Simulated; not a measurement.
# SiCl5: one candidate of a structure search

The task: take a trial cell of SiCl5 to zero force and stress, then test the end with a random kick.

Computed with an electronic-structure code (DFT PBE, scalar-relativistic, plane waves, PAW, unless a step's input says otherwise).

### 1 The starting structure

It takes space group F-43m (No. 216, cubic). The conventional cell has a = 8.728 Å, b = 8.728 Å, c = 8.728 Å, α = 90.00°, β = 90.00°, γ = 90.00°. Si (site symmetry -43m) is surrounded by 16 Cl at 3.62 to 3.78 Å. Cl (site symmetry 3m) is surrounded by 6 Cl at 3.07 to 3.10 Å. Cl (site symmetry -43m) is surrounded by 12 Cl at 3.62 Å and 4 Si at 3.78 Å.

Coordinates:

```
Si Cl
1.0
     0.00000    4.36390    4.36390
     4.36390    0.00000    4.36390
     4.36390    4.36390    0.00000
Si Cl
1 5
Cartesian
  2.1819 2.1819 2.1819
  7.6434 5.4483 5.4483
  5.4483 7.6434 5.4483
  5.4483 5.4483 7.6434
  7.6434 7.6434 7.6434
  4.3639 4.3639 4.3639
```

The cell is invented: species swapped into a database cell of Be5Fe (F-43m, No. 216), with Cl on the Be sites and Si on the Fe sites. Lengths come from tabulated atomic sizes and are only a guess.

### 2 A first look at the guess

The input, input.yaml:

```yaml
crystal:
  lattice:
    - [0.0, 4.36389784, 4.36389784]
    - [4.36389784, 0.0, 4.36389784]
    - [4.36389784, 4.36389784, 0.0]
  atoms:
    - { symbol: Si, position: [0.25, 0.25, 0.25] }
    - { symbol: Cl, position: [0.37273282, 0.87575573, 0.87575573] }
    - { symbol: Cl, position: [0.87575573, 0.37273282, 0.87575573] }
    - { symbol: Cl, position: [0.87575573, 0.87575573, 0.37273282] }
    - { symbol: Cl, position: [0.87575573, 0.87575573, 0.87575573] }
    - { symbol: Cl, position: [0.5, 0.5, 0.5] }
basis:
  ecutwfc: 420
kpoints:
  mp_grid: { grid: [4, 4, 4] }
hamiltonian:
  xc: pbe
scf:
  occupations: { method: gaussian, width: 0.1 }
  lower_state_search: "off"
output:
  forces: true
  stress: true
  eigenvalues: true
```

Run with:

```bash
$ dft run input.yaml --threads 1 --pin off --max-ram 2560MiB --backend cpu --events-out ev --progress --plain --runs-dir out
```

Output (excerpt; [...] marks lines left out):

```text
[...]
SCF converged after 6 iterations
Free energy (F): -6028.497708 eV
[...]
E sigma→0 (E₀):  -6028.478293 eV
Entropy (-TS):   -0.038831 eV (-6.472 meV/atom)
Fermi energy:    1.299474 eV
[...]
--- Forces (eV/Å), atoms counted from 1 ---
  atom   1  Si     0.00000000     0.00000000    -0.00000000
  atom   2  Cl     0.00309641    -0.00309641    -0.00309641
  atom   3  Cl    -0.00309641     0.00309641    -0.00309641
  atom   4  Cl    -0.00309641    -0.00309641     0.00309641
  atom   5  Cl     0.00309641     0.00309641     0.00309641
  atom   6  Cl     0.00000000    -0.00000000     0.00000000
[...]
--- Stress (GPa, compression-positive) ---
       -4.683166      -0.000000       0.000000
       -0.000000      -4.683166      -0.000000
        0.000000      -0.000000      -4.683166
  P = ⅓ Tr σ = -4.6832 GPa (-46.832 kbar)
--- Band table (eV; the first three rows and the last of 8) ---
  k-point 0: bands = ["-13.1717", "-11.9028", "-11.9028", "-11.9028", "-11.0893", "-5.3212", "-2.9695", "-1.7372", "-1.7372", "-1.7372", "-0.8524", "-0.8524", "0.5659", "0.5659", "0.5659", "1.1681", "1.1681", "1.1681", "1.4993", "1.4993", "1.4993", "2.7858", "2.7858", "2.7858", "9.2386"]
[...]
```

Wall time 6.3 s (1 thread of Intel Xeon at 2.50GHz (Skylake/Cascade Lake), shared host); peak memory 0.36 GiB.

From the probe: pressure -4.7 GPa, largest force 0.01 eV/Å, gap on this mesh none (metal). A cheap, loose relaxation comes first.

### 3 Rough relaxation on the coarse mesh

input.yaml: that of step 2 with these lines changed.

```diff
@@ -25 +25,6 @@
   eigenvalues: true
+relax:
+  adjacent_minimum: "off"
+  f_tol: 0.04
+  max_steps: 70
+  cell: { stress_tol: 0.4 }
```

Run with:

```bash
$ dft run input.yaml --threads 1 --pin off --max-ram 2560MiB --backend cpu --events-out ev --progress --plain --runs-dir out
```

Output:

```text
Warning: RAYON_NUM_THREADS=1 ignored (pool sized by the plan → 1); use --threads N
Engine: dft, x86_64-unknown-linux-gnu
Pseudopotentials: kind: paw
Pseudopotential: Si, paw, valence charge 4, recommended cutoff 420 eV (normal), Si.paw
Pseudopotential: Cl, paw, valence charge 7, recommended cutoff 420 eV (normal), Cl.paw
Functional definition: PBE
  parameter kappa = 0.804
  parameter beta = 0.06672455060314922
  exchange = pbe_x(kappa = kappa, mu = beta*pi^2/3)
  correlation = pbe_c(beta = beta)
Crystal: 6 atoms, lattice volume = 166.209 Å³
Basis set: ecut = 420 eV, 3287 PW (Γ), exchange–correlation on 90×90×90 points (8 copies of the dense FFT grid, shifted against one another)
Bands: 26, of which v1, the nominal top of the filled ones, is band 20 counted from 1 (19 counted from 0)
Symmetry: 24 space group operations
Space group: F-43m (ITA 216), of the structure as read, at distance tolerance 5.5e-5 Å
k-points: 8 of 64 (time reversal used)
Non-local potential: Si, projectors of the file, l = 0: 2, l = 1: 2, l = 2: 2
Non-local potential: Cl, projectors of the file, l = 0: 2, l = 1: 2, l = 2: 2
PAW form: soft (Blöchl's): semilocal exchange-correlation on the pseudo side does not see the compensation charge
PAW one-centre angular grid: Si, 110 points (default); XC on 64 Gauss nodes
PAW one-centre angular grid: Cl, 110 points (default); XC on 64 Gauss nodes
Initial density: superposition of atomic densities (neutral atoms: chi_scale 0, normalization atom), corrected by the library's trained network
Initial wavefunctions: pseudopotential atomic-orbital guess
Functional: x = pbe(κ = 0.804, μ = 0.2195149727645171), c = pbe(β = 0.06672455060314922)
SCF iter   1: F=—  HF=-6028.497901 eV  |F-HF|=—  |Δ(HF+E_count)|=         —  Δρ=3.25e-3  dr2=5.58e-2  ethr=1.77e-3  ⟨swp⟩=9.0  Hψ=1133  notcnv=0
preconditioner: auto → Resta (q_TF=auto, 2.143 Å⁻¹)  ε∞=6.0  [insulator: Δε(μ)=0.210 eV  Ē_g=8.079 eV  σ=0.100 eV  W_gap=0.63  n_scr=26 (ndim 8)  ℏωp=18.0 eV  f_vac=0.000  D(μ)=7.95/eV (n_scr^D=64)  ε∞_Penn≈6.0]
SCF iter   2: F=—  HF=-6028.497525 eV  |F-HF|=—  |Δ(HF+E_count)|=   3.75e-4  Δρ=1.48e-3  dr2=1.24e-2  ethr=1.43e-4  ⟨swp⟩=1.0  Hψ=272  notcnv=0
SCF iter   3: F=—  HF=-6028.497566 eV  |F-HF|=—  |Δ(HF+E_count)|=   4.05e-5  Δρ=2.49e-4  dr2=1.38e-4  ethr=3.18e-5  ⟨swp⟩=1.0  Hψ=200  notcnv=0
SCF iter   4: F=—  HF=-6028.497617 eV  |F-HF|=—  |Δ(HF+E_count)|=   5.13e-5  Δρ=7.13e-5  dr2=2.00e-5  ethr=3.55e-7  ⟨swp⟩=2.1  Hψ=311  notcnv=0
SCF iter   5: F=—  HF=-6028.497708 eV  |F-HF|=—  |Δ(HF+E_count)|=   9.07e-5  Δρ=2.33e-5  dr2=1.68e-6  ethr=5.13e-8  ⟨swp⟩=2.9  Hψ=309  notcnv=0
SCF iter   6: F=-6028.497708 eV  HF=-6028.497708 eV  |F-HF|=7.77e-9  |Δ(HF+E_count)|=   3.53e-7  Δρ=4.69e-6  dr2=5.73e-8  ethr=2.56e-10  ⟨swp⟩=8.8  Hψ=1079  notcnv=0
SCF 1 converged in 6 iterations: F = -6028.497708 eV  dr2 = 5.73e-8
relax step   1: F+E_penalty+E_count = -6028.49770819 eV  Δ(F+E_penalty+E_count) = +0.000e0 eV  max|allowed force component| = 3.096e-3 eV/Å  Δτ_max = 0.0000 Å  P = -4.683 GPa  Ω = 166.209 Å³  (6 SCF iters, dr2 threshold 1.00e-7 eV, accepted)
Crystal: 6 atoms, lattice volume = 147.500 Å³
Basis set: ecut = 420 eV, 2891 PW (Γ), exchange–correlation on 90×90×90 points (8 copies of the dense FFT grid, shifted against one another)
Initial density: handed on by an earlier stage of this run
Initial wavefunctions: those handed on with the density
iter 1 solved again at ethr=3.63e-4 eV; its pass at ethr=3.10e-3 eV (dr2=1.42e-1 eV) is discarded
SCF iter   1: F=—  HF=-6028.992729 eV  |F-HF|=—  |Δ(HF+E_count)|=         —  Δρ=5.63e-3  dr2=1.41e-1  ethr=3.63e-4  ⟨swp⟩=1.0  Hψ=1234  notcnv=0
preconditioner: auto → Resta (q_TF=auto, 2.186 Å⁻¹)  ε∞=6.1  [insulator: Δε(μ)=0.288 eV  Ē_g=8.465 eV  σ=0.100 eV  W_gap=0.64  n_scr=26 (ndim 8)  ℏωp=19.1 eV  f_vac=0.000  D(μ)=7.98/eV (n_scr^D=64)  ε∞_Penn≈6.1]
SCF iter   2: F=—  HF=-6028.975374 eV  |F-HF|=—  |Δ(HF+E_count)|=   1.74e-2  Δρ=2.46e-3  dr2=3.47e-2  ethr=3.63e-4  ⟨swp⟩=1.0  Hψ=208  notcnv=0
SCF iter   3: F=—  HF=-6028.970369 eV  |F-HF|=—  |Δ(HF+E_count)|=   5.01e-3  Δρ=7.43e-4  dr2=1.09e-3  ethr=8.91e-5  ⟨swp⟩=1.0  Hψ=208  notcnv=0
SCF iter   4: F=—  HF=-6028.970355 eV  |F-HF|=—  |Δ(HF+E_count)|=   1.32e-5  Δρ=2.04e-4  dr2=2.44e-4  ethr=2.81e-6  ⟨swp⟩=2.2  Hψ=281  notcnv=0
SCF iter   5: F=—  HF=-6028.970413 eV  |F-HF|=—  |Δ(HF+E_count)|=   5.71e-5  Δρ=5.85e-5  dr2=2.24e-5  ethr=6.25e-7  ⟨swp⟩=1.0  Hψ=207  notcnv=0
SCF iter   6: F=-6028.970412 eV  HF=-6028.970412 eV  |F-HF|=5.64e-8  |Δ(HF+E_count)|=   9.38e-7  Δρ=8.17e-6  dr2=1.09e-7  ethr=1.54e-9  ⟨swp⟩=7.5  Hψ=1029  notcnv=0
SCF 2 converged in 6 iterations: F = -6028.970412 eV  dr2 = 1.09e-7
relax step   2: F+E_penalty+E_count = -6028.97041165 eV  Δ(F+E_penalty+E_count) = -4.727e-1 eV  max|allowed force component| = 1.195e-2 eV/Å  Δτ_max = 0.0019 Å  P = -3.155 GPa  Ω = 147.500 Å³  energy of the carried Pulay correction = +2.740e-4 eV  (6 SCF iters, dr2 threshold 6.00e-7 eV, accepted)
Crystal: 6 atoms, lattice volume = 126.053 Å³
Basis set: ecut = 420 eV, 2445 PW (Γ), exchange–correlation on 90×90×90 points (8 copies of the dense FFT grid, shifted against one another)
iter 1 solved again at ethr=3.41e-4 eV; its pass at ethr=3.10e-3 eV (dr2=1.33e-1 eV) is discarded
SCF iter   1: F=—  HF=-6029.149592 eV  |F-HF|=—  |Δ(HF+E_count)|=         —  Δρ=5.84e-3  dr2=1.33e-1  ethr=3.41e-4  ⟨swp⟩=1.0  Hψ=1216  notcnv=0
preconditioner: auto → Resta (q_TF=auto, 2.244 Å⁻¹)  ε∞=6.2  [insulator: Δε(μ)=0.403 eV  Ē_g=9.057 eV  σ=0.100 eV  W_gap=0.65  n_scr=26 (ndim 8)  ℏωp=20.7 eV  f_vac=0.000  D(μ)=8.24/eV (n_scr^D=64)  ε∞_Penn≈6.2]
SCF iter   2: F=—  HF=-6029.128755 eV  |F-HF|=—  |Δ(HF+E_count)|=   2.08e-2  Δρ=3.03e-3  dr2=4.26e-2  ethr=3.41e-4  ⟨swp⟩=1.0  Hψ=208  notcnv=0
SCF iter   3: F=—  HF=-6029.119351 eV  |F-HF|=—  |Δ(HF+E_count)|=   9.40e-3  Δρ=6.98e-4  dr2=9.36e-4  ethr=1.09e-4  ⟨swp⟩=2.0  Hψ=296  notcnv=0
SCF iter   4: F=—  HF=-6029.119258 eV  |F-HF|=—  |Δ(HF+E_count)|=   9.29e-5  Δρ=1.78e-4  dr2=1.03e-4  ethr=2.40e-6  ⟨swp⟩=2.6  Hψ=364  notcnv=0
SCF iter   5: F=—  HF=-6029.119318 eV  |F-HF|=—  |Δ(HF+E_count)|=   6.01e-5  Δρ=3.24e-5  dr2=1.40e-6  ethr=2.65e-7  ⟨swp⟩=1.2  Hψ=214  notcnv=0
SCF iter   6: F=-6029.119319 eV  HF=-6029.119319 eV  |F-HF|=2.26e-7  |Δ(HF+E_count)|=   1.01e-6  Δρ=1.07e-5  dr2=3.31e-7  ethr=1.54e-9  ⟨swp⟩=8.9  Hψ=1031  notcnv=0
SCF 3 converged in 6 iterations: F = -6029.119319 eV  dr2 = 3.31e-7
relax step   3: F+E_penalty+E_count = -6029.11931856 eV  Δ(F+E_penalty+E_count) = -1.489e-1 eV  max|allowed force component| = 1.787e-1 eV/Å  Δτ_max = 0.0284 Å  P = +1.509 GPa  Ω = 126.053 Å³  energy of the carried Pulay correction = +6.316e-4 eV  (6 SCF iters, dr2 threshold 6.00e-7 eV, accepted)
Crystal: 6 atoms, lattice volume = 130.427 Å³
Basis set: ecut = 420 eV, 2637 PW (Γ), exchange–correlation on 90×90×90 points (8 copies of the dense FFT grid, shifted against one another)
iter 1 solved again at ethr=2.32e-5 eV; its pass at ethr=3.10e-3 eV (dr2=9.06e-3 eV) is discarded
SCF iter   1: F=—  HF=-6029.155573 eV  |F-HF|=—  |Δ(HF+E_count)|=         —  Δρ=1.76e-3  dr2=9.54e-3  ethr=2.32e-5  ⟨swp⟩=1.0  Hψ=1215  notcnv=0
preconditioner: auto → Resta (q_TF=auto, 2.231 Å⁻¹)  ε∞=6.1  [insulator: Δε(μ)=0.343 eV  Ē_g=8.998 eV  σ=0.100 eV  W_gap=0.63  n_scr=26 (ndim 8)  ℏωp=20.3 eV  f_vac=0.000  D(μ)=7.57/eV (n_scr^D=64)  ε∞_Penn≈6.1]
SCF iter   2: F=—  HF=-6029.154191 eV  |F-HF|=—  |Δ(HF+E_count)|=   1.38e-3  Δρ=9.66e-4  dr2=3.16e-3  ethr=2.32e-5  ⟨swp⟩=1.0  Hψ=208  notcnv=0
SCF iter   3: F=—  HF=-6029.153513 eV  |F-HF|=—  |Δ(HF+E_count)|=   6.78e-4  Δρ=1.25e-4  dr2=2.55e-5  ethr=8.11e-6  ⟨swp⟩=2.0  Hψ=316  notcnv=0
SCF iter   4: F=—  HF=-6029.153586 eV  |F-HF|=—  |Δ(HF+E_count)|=   7.31e-5  Δρ=2.40e-5  dr2=7.88e-7  ethr=6.54e-8  ⟨swp⟩=3.0  Hψ=372  notcnv=0
iter 5 did not close the SCF: its close was put off for the readings that it lacked (scf_convergence_deferred on its scf_iter line)
SCF iter   5: F=-6029.153586 eV  HF=-6029.153586 eV  |F-HF|=2.33e-9  |Δ(HF+E_count)|=   3.64e-7  Δρ=6.22e-6  dr2=5.58e-8  ethr=2.02e-9  ⟨swp⟩=2.1  Hψ=330  notcnv=0
SCF iter   6: F=-6029.153586 eV  HF=-6029.153586 eV  |F-HF|=7.61e-10  |Δ(HF+E_count)|=   2.21e-8  Δρ=1.53e-6  dr2=4.99e-9  ethr=1.43e-10  ⟨swp⟩=3.6  Hψ=786  notcnv=0
SCF 4 converged in 6 iterations: F = -6029.153586 eV  dr2 = 4.99e-9
relax step   4: F+E_penalty+E_count = -6029.15358624 eV  Δ(F+E_penalty+E_count) = -3.427e-2 eV  max|allowed force component| = 9.486e-3 eV/Å  Δτ_max = 0.0243 Å  P = +0.151 GPa  Ω = 130.427 Å³  energy of the carried Pulay correction = +5.544e-4 eV  (6 SCF iters, dr2 threshold 6.00e-7 eV, accepted)
Basis set: ecut = 420 eV, 2637 PW (Γ), exchange–correlation on 80×80×80 points (8 copies of the dense FFT grid, shifted against one another)
Initial wavefunctions: pseudopotential atomic-orbital guess (no wavefunctions were taken with the density)
iter 1 solved again at ethr=2.22e-7 eV; its pass at ethr=3.10e-3 eV (dr2=8.66e-5 eV) is discarded
SCF iter   1: F=—  HF=-6029.153267 eV  |F-HF|=—  |Δ(HF+E_count)|=         —  Δρ=4.14e-5  dr2=1.90e-7  ethr=2.22e-7  ⟨swp⟩=3.5  Hψ=1683  notcnv=0
preconditioner: auto → Resta (q_TF=auto, 2.231 Å⁻¹)  ε∞=6.1  [insulator: Δε(μ)=0.351 eV  Ē_g=8.980 eV  σ=0.100 eV  W_gap=0.64  n_scr=26 (ndim 8)  ℏωp=20.3 eV  f_vac=0.000  D(μ)=7.76/eV (n_scr^D=64)  ε∞_Penn≈6.1]
SCF iter   2: F=—  HF=-6029.153274 eV  |F-HF|=—  |Δ(HF+E_count)|=   6.73e-6  Δρ=2.16e-5  dr2=5.15e-8  ethr=4.86e-10  ⟨swp⟩=2.4  Hψ=371  notcnv=0
iter 3 did not close the SCF: its close was put off for the readings that it lacked (scf_convergence_deferred on its scf_iter line)
SCF iter   3: F=-6029.153274 eV  HF=-6029.153274 eV  |F-HF|=2.04e-10  |Δ(HF+E_count)|=   5.79e-7  Δρ=5.41e-7  dr2=2.53e-10  ethr=1.32e-10  ⟨swp⟩=2.0  Hψ=363  notcnv=0
iter 4 did not close the SCF: its close was put off for the readings that it lacked (scf_convergence_deferred on its scf_iter line)
SCF iter   4: F=-6029.153274 eV  HF=-6029.153274 eV  |F-HF|=8.19e-12  |Δ(HF+E_count)|=  3.16e-10  Δρ=1.05e-7  dr2=1.40e-11  ethr=1.00e-12  ⟨swp⟩=2.9  Hψ=348  notcnv=0
iter 5 did not close the SCF: its close was put off for the readings that it lacked (scf_convergence_deferred on its scf_iter line)
SCF iter   5: F=-6029.153274 eV  HF=-6029.153274 eV  |F-HF|=1.82e-12  |Δ(HF+E_count)|=  1.18e-11  Δρ=2.74e-8  dr2=1.20e-12  ethr=1.00e-12  ⟨swp⟩=1.0  Hψ=208  notcnv=0
iter 6 did not close the SCF: its close was put off for the readings that it lacked (scf_convergence_deferred on its scf_iter line)
SCF iter   6: F=-6029.153274 eV  HF=-6029.153274 eV  |F-HF|=1.82e-12  |Δ(HF+E_count)|=    0.00e0  Δρ=5.58e-9  dr2=4.46e-14  ethr=1.00e-12  ⟨swp⟩=1.0  Hψ=208  notcnv=0
SCF iter   7: F=-6029.153274 eV  HF=-6029.153274 eV  |F-HF|=9.09e-13  |Δ(HF+E_count)|=  9.09e-13  Δρ=8.49e-10  dr2=1.94e-15  ethr=1.00e-12  ⟨swp⟩=1.6  Hψ=535  notcnv=0
SCF 5 converged in 7 iterations: F = -6029.153274 eV  dr2 = 1.94e-15
relax step   5: F+E_penalty+E_count = -6029.15327410 eV  Δ(F+E_penalty+E_count) = +3.121e-4 eV  max|allowed force component| = 9.484e-3 eV/Å  Δτ_max = 0.0000 Å  P = +0.150 GPa  Ω = 130.427 Å³  stress off target by 1.50e-1 GPa  SCF on the basis re-selected at this cell (its energy is not comparable with the rows above)  (7 SCF iters)
basis re-selected at this cell: Δ(F+E_penalty+E_count) = +3.121e-4 eV, ΔP = -0.001 GPa vs the last step (what re-selecting the basis moved, of the pressure what is left beyond the Pulay correction that the steps carried, after the strain that the cell walked since its last selection, with what the two solves' SCF thresholds leave and, on support functions, any second-order correction that the steps lacked; it is no measure of the basis error at this ecutwfc). The dense FFT grid was sized anew with the basis: this SCF ran on 40×40×40 points, the steps before it on 45×45×45, so part of this shift can come from that change (see relax.cell in the input reference). This SCF's stress stands 1.50e-1 GPa from its target on what of the cell is left free (relax.cell.stress_tol is 4.00e-1 GPa) and its largest allowed force component is 9.48e-3 eV/Å (relax.f_tol is 4.00e-2 eV/Å): within both
SCF converged after 7 iterations
Free energy (F): -6029.153274 eV
Harris-Foulkes:  -6029.153274 eV  (|F-HF|=9.09e-13)
Internal energy: -6029.114486 eV  (E = F + TS)
E sigma→0 (E₀):  -6029.133880 eV
Entropy (-TS):   -0.038788 eV (-6.465 meV/atom)
Fermi energy:    3.862790 eV
--- Per-component energies (eV) ---
  E_band       = -59.459974
  E_kinetic    = 828.635819
  E_local      = -1097.390370  (includes V_loc(G=0)·N_el)
  E_nonlocal   = 169.033167
  E_hartree    = 334.021040
  E_xc         = -582.527505
  E_vxc        = -645.679993  (∫ρ·V_xc dr)
  E_paw        = -3804.648422  (= ΣΔE_a)
  E_vpaw       = 17.898852  (= ΣTr[D̂ρ^β])
  E_aug_tail   = 0.000470  (compensation charges beyond the density's cutoff)
  E_ewald      = -1876.238687
  E_smearing   = -0.038788  (= −TS)
  E_closure    = 0.000000  (closes the sum)
  Σ components = -6029.153274   (vs F -6029.153274, Δ=0.00e0)
--- Forces (eV/Å), atoms counted from 1 ---
  atom   1  Si     0.00000000     0.00000000    -0.00000000
  atom   2  Cl    -0.00948362     0.00948362     0.00948362
  atom   3  Cl     0.00948362    -0.00948362     0.00948362
  atom   4  Cl     0.00948362     0.00948362    -0.00948362
  atom   5  Cl    -0.00948362    -0.00948362    -0.00948362
  atom   6  Cl     0.00000000     0.00000000    -0.00000000
  max |Σ_I F_I| component: 2.37e-17 eV/Å
--- Stress (GPa, compression-positive) ---
        0.150379       0.000000       0.000000
        0.000000       0.150379      -0.000000
        0.000000      -0.000000       0.150379
  P = ⅓ Tr σ = 0.1504 GPa (1.504 kbar)
--- Band table (eV; the first three rows and the last of 8) ---
  k-point 0: bands = ["-11.9864", "-9.7811", "-9.7811", "-9.7811", "-8.8718", "-2.6300", "-1.9529", "-0.4944", "-0.4944", "-0.4944", "0.7502", "0.7502", "2.5750", "2.5750", "2.5750", "3.7737", "3.7737", "3.7737", "4.2328", "4.2328", "4.2328", "5.9918", "5.9918", "5.9918", "12.0190", "12.6578"]
  k-point 1: bands = ["-11.7934", "-10.1151", "-9.7925", "-9.7925", "-8.8940", "-2.7287", "-1.6614", "-0.2957", "-0.2957", "0.1213", "0.6907", "0.6907", "2.7898", "2.8727", "2.8727", "3.2194", "3.2194", "3.5553", "3.7816", "4.2690", "4.2690", "5.2561", "5.9394", "5.9394", "12.5018", "12.9851"]
  k-point 2: bands = ["-11.4931", "-10.5506", "-9.8037", "-9.8037", "-8.9091", "-2.9169", "-1.1494", "-0.2348", "-0.2348", "1.3111", "1.3111", "1.5928", "1.6464", "1.8380", "1.8380", "2.8132", "3.4365", "3.4365", "3.7895", "4.3775", "4.3775", "5.3136", "5.9066", "5.9066", "11.4389", "12.6572"]
  k-point 7: bands = ["-11.0560", "-10.9705", "-9.8826", "-9.8424", "-8.9311", "-3.0984", "-0.2813", "-0.2720", "0.5358", "1.1595", "1.2052", "1.2827", "1.3815", "1.4422", "2.7224", "2.8783", "3.3282", "3.5469", "3.5621", "3.7394", "3.7461", "5.4010", "5.7764", "5.9099", "12.2705", "12.5170"]
--- Relaxed structure (4 steps of the walk, 4 accepted, 1 SCFs on fresh bases) ---
  F+E_penalty+E_count = -6029.15327410 eV   max|allowed force component| = 9.484e-3 eV/Å   (the final SCF, on the basis selected at the relaxed cell)
  cell:  # Å, volume = 130.4270 Å³
    - [-1.467515467480565e-32, 4.02512361518728, 4.02512361518728]
    - [4.02512361518728, 2.542963549876113e-32, 4.02512361518728]
    - [4.02512361518728, 4.02512361518728, -1.5239393888289465e-32]
  atoms:
    - { symbol: Si, position: [0.25, 0.25, 0.25] }
    - { symbol: Cl, position: [0.3739119966184119, 0.8753626677938628, 0.8753626677938628] }
    - { symbol: Cl, position: [0.8753626677938628, 0.3739119966184119, 0.8753626677938628] }
    - { symbol: Cl, position: [0.8753626677938628, 0.8753626677938628, 0.3739119966184119] }
    - { symbol: Cl, position: [0.8753626677938628, 0.8753626677938628, 0.8753626677938628] }
    - { symbol: Cl, position: [0.5, 0.5, 0.5] }
```

Wall time 34 s (1 thread of Intel Xeon at 2.50GHz (Skylake/Cascade Lake), shared host); peak memory 0.39 GiB.

The steps of the relaxation:

| step | energy from step 1 (eV/cell) | largest force component (eV/Å) | pressure (GPa) | volume (Å³) |
| --- | --- | --- | --- | --- |
| 1 | 0.0000 | 0.0031 | -4.68 | 166.21 |
| 2 | -0.4727 | 0.0119 | -3.16 | 147.50 |
| 3 | -0.6216 | 0.1787 | 1.51 | 126.05 |
| 4 | -0.6559 | 0.0095 | 0.15 | 130.43 |
| 5 | -0.6556 | 0.0095 | 0.15 | 130.43 |

Step 1 is the start. Step 5 repeats the geometry before it on a plane-wave basis chosen anew for that cell, so its energy need not be comparable with the rows above.

Lengths and angles in the start's conventional setting:

|  | before | after | change |
| --- | --- | --- | --- |
| a (Å) | 8.728 | 8.050 | -7.8 % |
| b (Å) | 8.728 | 8.050 | -7.8 % |
| c (Å) | 8.728 | 8.050 | -7.8 % |
| volume (Å³/atom) | 27.70 | 21.74 | -21.5 % |
| shortest distance (Å) | 3.067 | 2.838 | -7.5 % |
| space group (0.01 Å) | F-43m | F-43m | same |

Forces and stress were held to the start's 24 operations: a distortion of lower symmetry was not tested.

(Continued in part 2 of 2.)
